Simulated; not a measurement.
**A Sn(100) slab cut from the Fd-3m phase: a line through a two-coordinate scan**

One line of a two-coordinate grid on a Sn(100) slab cut from the Fd-3m phase (14 atoms in the cell): height of Sn10 above its place in the flat dimer is varied, at height of Sn9 above its place in the flat dimer = −0.522 Å.

Method: DFT PBEsol, scalar-relativistic, plane waves, PAW.

4 further runs of the same task are left out: 1 that didn't finish, 3 set aside as unsound or not needed.

### Step 1. The structure to begin with

The structure is monoclinic, space group Pm (No. 6). Conventional cell: a = 9.251 Å, b = 4.626 Å, c = 20.408 Å, α = 90.00°, β = 90.00°, γ = 90.00°. Sn (site symmetry m) is surrounded by 4 Sn at 2.80 to 2.83 Å. Around Sn (site symmetry m) lie 4 Sn at 2.78 to 2.83 Å. Sn (site symmetry m) is surrounded by 4 Sn at 2.79 to 2.87 Å. Sn (site symmetry m) is surrounded by 4 Sn at 2.78 to 2.96 Å. Sn (site symmetry m) is surrounded by 4 Sn at 2.83 to 2.96 Å. Around Sn (site symmetry m) lie 4 Sn at 2.64 to 2.82 Å. Only part of the 12 independent sites is listed.

As a file:

```
CELL_PARAMETERS angstrom
9.25116 0.00000 0.00000
0.00000 4.62558 0.00000
0.00000 0.00000 20.40769
ATOMIC_POSITIONS crystal
Sn 0.50000 0.00000 0.24580
Sn 0.00000 0.00000 0.24580
Sn 0.75000 0.00000 0.32593
Sn 0.25000 0.00000 0.32593
Sn 0.76539 0.50000 0.40282
Sn 0.22980 0.50000 0.40087
Sn 0.99316 0.50000 0.49836
Sn 0.49817 0.50000 0.46620
Sn 0.15774 0.00000 0.52596
Sn 0.46113 0.00000 0.52596
H 0.50921 0.30353 0.19621
H 0.50921 0.69647 0.19621
H 0.99079 0.69647 0.19621
H 0.99079 0.30353 0.19621
```

This is the geometry of the first run shown, built on a cell relaxed beforehand with the same method.

### Step 2. Plan of the line

Atoms count from 1 in the order of the input.

Two atoms of the surface dimers are held at set heights.

The axes are (1) height of Sn9 above its place in the flat dimer: 7 values from −0.771 to 0.746 Å; (2) height of Sn10 above its place in the flat dimer: 7 values from −0.771 to 0.746 Å.

Relaxed at each point: all atoms of the upper layers, but for the two heights. Points are written as (first, second).

### Step 3. The run at (−0.522 Å, −0.522 Å)

Input file input.yaml:

```yaml
crystal:
  lattice:
    - [9.2511606991, 0.0, 0.0]
    - [0.0, 4.6255803495, 0.0]
    - [0.0, 0.0, 20.4076949379]
  atoms:
    - { symbol: Sn, position: [0.5, 0.0, 0.2457963278] }
    - { symbol: Sn, position: [0.0, 0.0, 0.2457963278] }
    - { symbol: Sn, position: [0.75, 0.0, 0.3259322579] }
    - { symbol: Sn, position: [0.25, 0.0, 0.3259322579] }
    - { symbol: Sn, position: [0.7653878333, 0.5, 0.4028181598] }
    - { symbol: Sn, position: [0.2297965573, 0.5, 0.4008746267] }
    - { symbol: Sn, position: [-0.0068437648, 0.5, 0.4983563428] }
    - { symbol: Sn, position: [0.4981693981, 0.5, 0.4662016429] }
    - { symbol: Sn, position: [0.1577394786, 0.0, 0.5259590166] }
    - { symbol: Sn, position: [0.4611319136, 0.0, 0.5259590166] }
    - { symbol: H, position: [0.5092148627, 0.3035343313, 0.1962100729] }
    - { symbol: H, position: [0.5092148627, -0.3035343313, 0.1962100729] }
    - { symbol: H, position: [-0.0092148627, -0.3035343313, 0.1962100729] }
    - { symbol: H, position: [-0.0092148627, 0.3035343313, 0.1962100729] }
basis:
  ecutwfc: 420
kpoints:
  mp_grid: { grid: [3, 6, 1] }
hamiltonian:
  xc: pbesol
scf:
  occupations: { method: gaussian, width: 0.05 }
output:
  forces: true
  eigenvalues: true
relax:
  adjacent_minimum: "off"
  f_tol: 0.03
  max_steps: 30
  constraints: [{ sites: [0, 1, 2, 3, 10, 11, 12, 13] }, { sites: [8, 9], fix: z }]
efield:
  axis: 3
  dipole_correction: true
  ramp_width: 0.04
```

Command:

```bash
$ dft run input.yaml --threads 4 --pin off --max-ram 12288MiB --backend cpu --events-out ev --progress --plain --runs-dir out
```

Output:

```text
Warning: RAYON_NUM_THREADS=4 ignored (pool sized by the plan → 4); use --threads N
Engine: dft, aarch64-unknown-linux-gnu
Pseudopotentials: kind: paw
Pseudopotential: Sn, paw, valence charge 14, recommended cutoff 420 eV (normal), Sn.paw
Pseudopotential: H, paw, valence charge 1, recommended cutoff 420 eV (normal), H.paw
Functional definition: PBEsol
  exchange = pbesol_x
  correlation = pbesol_c
Crystal: 14 atoms, lattice volume = 873.286 Å³
Basis set: ecut = 420 eV, 17101 PW (Γ), exchange–correlation on 128×64×288 points (8 copies of the dense FFT grid, shifted against one another)
Bands: 87, of which v1, the nominal top of the filled ones, is band 72 counted from 1 (71 counted from 0)
Symmetry: 2 space group operations
Space group: Pm (ITA 6), of the structure as read, at distance tolerance 9.6e-5 Å
k-points: 8 of 18 (time reversal used)
Non-local potential: Sn, projectors of the file, l = 0: 2, l = 1: 2, l = 2: 2, l = 3: 2
Non-local potential: H, projectors of the file, l = 0: 2, l = 1: 1
PAW form: soft (Blöchl's): semilocal exchange-correlation on the pseudo side does not see the compensation charge
PAW frozen core: Sn, regenerated for the run's functional, and the local potential with it (the file was generated under x = pbe(κ = 0.804, μ = 0.2195149727645171), c = pbe(β = 0.06672455060314922))
PAW one-centre angular grid: Sn, 590 points (default); XC on 64 Gauss nodes
PAW one-centre angular grid: H, 110 points (default); XC on 64 Gauss nodes
Initial density: superposition of atomic densities (neutral atoms: chi_scale 0, normalization atom), corrected by the library's trained network
Initial wavefunctions: pseudopotential atomic-orbital guess
Functional: x = pbesol(κ = 0.804, μ = 0.12345679012345678), c = pbesol(β = 0.046)
SCF iter   1: F=—  HF=-59555.840358 eV  |F-HF|=—  |Δ(HF+E_count)|=         —  Δρ=2.83e-3  dr2=2.24e-1  ethr=1.77e-3  p=0.057 e·Å  D=1.19e-2 V/Å  ΔV_dip=-0.24 eV  dr2_dipole=3.90e-2  V_vac-E_F(+/−)=4.16/4.40 eV  ⟨swp⟩=7.6  Hψ=2937  notcnv=0  defer=22
efield: sawtooth ramp at fractional position 0.8411 (placed from the atoms, in the widest stretch of the axis that holds none; the zero of the levels goes with the place), width 0.0400; the density the first Hamiltonian is built on has a dipole p = 0.057 e·Å; the dipole correction subtracts the counter field D = 1.19e-2 V/Å, which shifts the + side's vacuum level by -0.24 eV against the − side's; the planar-averaged density in the ramp window peaks in size at 3.1e-5 e/Å³
preconditioner: auto → LDOS  [metal: Δε(μ)=0.039 eV  Ē_g=18.833 eV  σ=0.050 eV  W_gap=0.42  n_scr=130 (ndim 8)  ℏωp=15.1 eV  f_vac=0.560  D(μ)=7.12/eV (n_scr^D=20)  β→1.0]
SCF iter   2: F=—  HF=-59555.821929 eV  |F-HF|=—  |Δ(HF+E_count)|=   1.84e-2  Δρ=1.69e-3  dr2=5.18e-2  ethr=1.55e-4  p=0.047 e·Å  D=9.75e-3 V/Å  ΔV_dip=-0.20 eV  dr2_dipole=1.64e-3  V_vac-E_F(+/−)=4.06/4.26 eV  ⟨swp⟩=3.0  Hψ=1485  notcnv=0  defer=63
SCF iter   3: F=—  HF=-59555.810201 eV  |F-HF|=—  |Δ(HF+E_count)|=   1.17e-2  Δρ=6.81e-4  dr2=2.03e-2  ethr=3.60e-5  p=0.059 e·Å  D=1.22e-2 V/Å  ΔV_dip=-0.25 eV  dr2_dipole=6.79e-3  V_vac-E_F(+/−)=4.04/4.29 eV  ⟨swp⟩=3.0  Hψ=1290  notcnv=0  defer=63
SCF iter   4: F=—  HF=-59555.808074 eV  |F-HF|=—  |Δ(HF+E_count)|=   2.13e-3  Δρ=3.55e-4  dr2=6.24e-3  ethr=1.41e-5  p=0.071 e·Å  D=1.46e-2 V/Å  ΔV_dip=-0.30 eV  dr2_dipole=1.89e-3  V_vac-E_F(+/−)=4.02/4.31 eV  ⟨swp⟩=2.5  Hψ=1233  notcnv=0  defer=63
SCF iter   5: F=—  HF=-59555.807276 eV  |F-HF|=—  |Δ(HF+E_count)|=   7.98e-4  Δρ=1.46e-4  dr2=1.11e-3  ethr=4.33e-6  p=0.078 e·Å  D=1.62e-2 V/Å  ΔV_dip=-0.33 eV  dr2_dipole=3.31e-4  V_vac-E_F(+/−)=3.99/4.32 eV  ⟨swp⟩=2.6  Hψ=1246  notcnv=0  defer=63
SCF iter   6: F=—  HF=-59555.807162 eV  |F-HF|=—  |Δ(HF+E_count)|=   1.13e-4  Δρ=7.25e-5  dr2=1.82e-4  ethr=7.68e-7  p=0.082 e·Å  D=1.71e-2 V/Å  ΔV_dip=-0.35 eV  dr2_dipole=3.11e-5  V_vac-E_F(+/−)=3.98/4.33 eV  ⟨swp⟩=2.0  Hψ=675  notcnv=0  defer=63
SCF iter   7: F=—  HF=-59555.807153 eV  |F-HF|=—  |Δ(HF+E_count)|=   9.59e-6  Δρ=3.13e-5  dr2=2.77e-5  ethr=1.26e-7  p=0.084 e·Å  D=1.74e-2 V/Å  ΔV_dip=-0.36 eV  dr2_dipole=2.88e-6  V_vac-E_F(+/−)=3.98/4.33 eV  ⟨swp⟩=2.0  Hψ=731  notcnv=0  defer=63
SCF iter   8: F=-59555.807150 eV  HF=-59555.807153 eV  |F-HF|=2.75e-6  |Δ(HF+E_count)|=   1.68e-7  Δρ=1.52e-5  dr2=4.82e-6  ethr=1.56e-8  p=0.084 e·Å  D=1.75e-2 V/Å  ΔV_dip=-0.36 eV  dr2_dipole=6.20e-8  V_vac-E_F(+/−)=3.97/4.33 eV  ⟨swp⟩=16.8  Hψ=3756  notcnv=0
SCF 1 converged in 8 iterations: F = -59555.807150 eV  dr2 = 4.82e-6
relax step   1: F+E_penalty+E_count = -59555.80715002 eV  Δ(F+E_penalty+E_count) = +0.000e0 eV  max|allowed force component| = 9.186e-1 eV/Å  Δτ_max = 0.0000 Å  (8 SCF iters, dr2 threshold 2.25e-5 eV, accepted)
[... 12 lines left out ...]
relax step   2: F+E_penalty+E_count = -59555.90613648 eV  Δ(F+E_penalty+E_count) = -9.899e-2 eV  max|allowed force component| = 3.573e-1 eV/Å  Δτ_max = 0.1925 Å  (6 SCF iters, dr2 threshold 5.27e-5 eV, accepted)
[... 11 lines left out ...]
relax step   3: F+E_penalty+E_count = -59555.89675461 eV  Δ(F+E_penalty+E_count) = +9.382e-3 eV  max|allowed force component| = 2.665e-1 eV/Å  Δτ_max = 0.2000 Å  (8 SCF iters, dr2 threshold 7.98e-6 eV, rejected (line search))
[... 12 lines left out ...]
relax step   4: F+E_penalty+E_count = -59555.92007544 eV  Δ(F+E_penalty+E_count) = -1.394e-2 eV  max|allowed force component| = 2.388e-2 eV/Å  Δτ_max = 0.0829 Å  (9 SCF iters, accepted)
[... 10 lines left out ...]
relax step   5: F+E_penalty+E_count = -59555.92034939 eV  Δ(F+E_penalty+E_count) = -2.740e-4 eV  max|allowed force component| = 1.124e-2 eV/Å  Δτ_max = 0.0159 Å  (7 SCF iters, accepted)
SCF converged after 7 iterations
Free energy (F): -59555.920349 eV
Harris-Foulkes:  -59555.920349 eV  (|F-HF|=6.03e-8)
Internal energy: -59555.912217 eV  (E = F + TS)
E sigma→0 (E₀):  -59555.916283 eV
Entropy (-TS):   -0.008133 eV (-0.581 meV/atom)
Fermi energy:    0.549603 eV
Dipole field:    D = 0.018657 V/Å  (p = 0.090042 e·Å, saw-weighted, corrected)
Work function:   Φ+ = 4.0042 eV   Φ− = 4.3850 eV
Levels:          The Fermi level and band energies are counted from a zero that moves with the ramp; work functions are not
--- Per-component energies (eV) ---
  E_band       = -2273.678193
  E_kinetic    = 1928.185894
  E_local      = -70753.124793  (includes V_loc(G=0)·N_el)
  E_nonlocal   = -296.534433
  E_hartree    = 35712.607649
  E_xc         = -3821.120420
  E_vxc        = -1007.373566  (∫ρ·V_xc dr)
  E_paw        = -40664.300111  (= ΣΔE_a)
  E_vpaw       = -3568.454347  (= ΣTr[D̂ρ^β])
  E_aug_tail   = -0.004362  (compensation charges beyond the density's cutoff)
  E_efield     = 0.000840  (sawtooth field / dipole correction)
  E_vefield    = -1.582958  (∫n·V_field dr)
  E_ewald      = 18335.529121
  E_core_change = 2.848398  (= ΣΔE_core)
  E_smearing   = -0.008133  (= −TS)
  E_closure    = 0.000000  (closes the sum)
  Σ components = -59555.920349   (vs F -59555.920349, Δ=0.00e0)
--- Forces (eV/Å), atoms counted from 1 ---
  atom   1  Sn     0.05401922     0.00000000     0.16622386
  atom   2  Sn    -0.05590135     0.00000000     0.01625729
  atom   3  Sn     0.32558398     0.00000000    -0.48444611
  atom   4  Sn    -0.31716673     0.00000000    -0.64149459
  atom   5  Sn    -0.00054348     0.00000000     0.00049743
  atom   6  Sn    -0.00136659     0.00000000    -0.00098101
  atom   7  Sn    -0.00146946     0.00000000    -0.00624614
  atom   8  Sn    -0.00222303     0.00000000    -0.00140205
  atom   9  Sn    -0.00962236     0.00000000     0.05598283
  atom  10  Sn     0.01123761     0.00000000     0.91950511
  atom  11  H     -0.03303057     0.01422906     0.01676010
  atom  12  H     -0.03303057    -0.01422906     0.01676010
  atom  13  H      0.03176368     0.00529434    -0.02872828
  atom  14  H      0.03176368    -0.00529434    -0.02872828
  max |Σ_I F_I| component: 3.97e-5 eV/Å
--- Band table (eV; the first three rows and the last of 8) ---
  k-point 0: bands = ["-21.3512", "-21.3298", "-21.2766", "-21.2702", "-21.2604", "-21.2307", "-21.2197", "-21.1959", "-21.1465", "-21.1368", "-21.1358", "-21.1269", "-21.1126", "-21.0771", "-21.0559", "-21.0556", "-21.0467", "-21.0261", "-21.0172", "-20.9984", "-20.9790", "-20.9584", "-20.9411", "-20.9320", "-20.9168", "-20.9030", "-20.8925", "-20.8858", "-20.8533", "-20.8526", "-20.8274", "-20.8100", "-20.8022", "-20.7811", "-20.7546", "-20.7367", "-20.7366", "-20.7206", "-20.7095", "-20.6854", "-20.6679", "-20.6584", "-20.6472", "-20.6269", "-20.5885", "-20.5566", "-20.5105", "-20.4758", "-20.4603", "-20.4347", "-10.1240", "-9.0625", "-8.6359", "-8.4349", "-7.8650", "-7.3723", "-5.8172", "-4.9793", "-4.1733", "-3.6942", "-2.7554", "-2.3015", "-1.8791", "-1.8011", "-1.6821", "-1.5988", "-0.9422", "-0.9060", "-0.6599", "-0.5203", "-0.2661", "-0.1067", "0.5075", "0.9811", "1.0698", "1.4107", "1.6168", "2.0500", "2.3302", "3.0213", "3.2732", "3.3855", "3.5074", "3.8193", "4.1352", "4.2775", "4.5413"]
[... 3 lines left out ...]
--- Relaxed structure (5 steps of the walk, 4 accepted, 0 SCFs on fresh bases) ---
  F+E_penalty+E_count = -59555.92034939 eV   max|allowed force component| = 1.124e-2 eV/Å
  atoms:
    - { symbol: Sn, position: [0.49999999999999994, 0.0, 0.24579632780000002] }
    - { symbol: Sn, position: [0.0, 0.0, 0.24579632780000002] }
    - { symbol: Sn, position: [0.75, 0.0, 0.3259322579] }
    - { symbol: Sn, position: [0.24999999999999997, 0.0, 0.3259322579] }
    - { symbol: Sn, position: [0.7694451991115712, 0.49999999999999994, 0.40089367035407014] }
    - { symbol: Sn, position: [0.2175855978604782, 0.49999999999999994, 0.40086573496372363] }
    - { symbol: Sn, position: [-0.016350803765047772, 0.49999999999999994, 0.5002457404738289] }
    - { symbol: Sn, position: [0.49734134296016413, 0.49999999999999994, 0.45784782608168023] }
    - { symbol: Sn, position: [0.14483289130426064, 0.0, 0.5259590166] }
    - { symbol: Sn, position: [0.45006874334179686, 0.0, 0.5259590166] }
    - { symbol: H, position: [0.5092148627, 0.3035343313, 0.1962100729] }
    - { symbol: H, position: [0.5092148627, -0.3035343313, 0.1962100729] }
    - { symbol: H, position: [-0.0092148627, -0.3035343313, 0.1962100729] }
    - { symbol: H, position: [-0.0092148627, 0.3035343313, 0.1962100729] }
```

Wall time 1.9 min (4 threads of Arm Neoverse V1, shared host); peak memory 1.8 GiB.

Step by step:

```
step  energy from step 1 (eV/cell)  largest force component (eV/Å)
   1                        0.0000                          0.9186
   2                       -0.0990                          0.3573
   3                       -0.0896                          0.2665
   4                       -0.1129                          0.0239
   5                       -0.1132                          0.0112
```

Step 1 is the start. Step 3 was tried and not accepted.

A dipole layer in the vacuum cancels the field that periodic copies would set up if the slab's two faces differ.

Atoms 1, 2, 3, 4, 11, 12, 13, 14, counted from 1, stay fixed.

From the log: work function 4.00 eV (top face), 4.38 eV (bottom face); dipole along +c 0.090 e·Å per cell.

(Continued in part 2 of 4.)
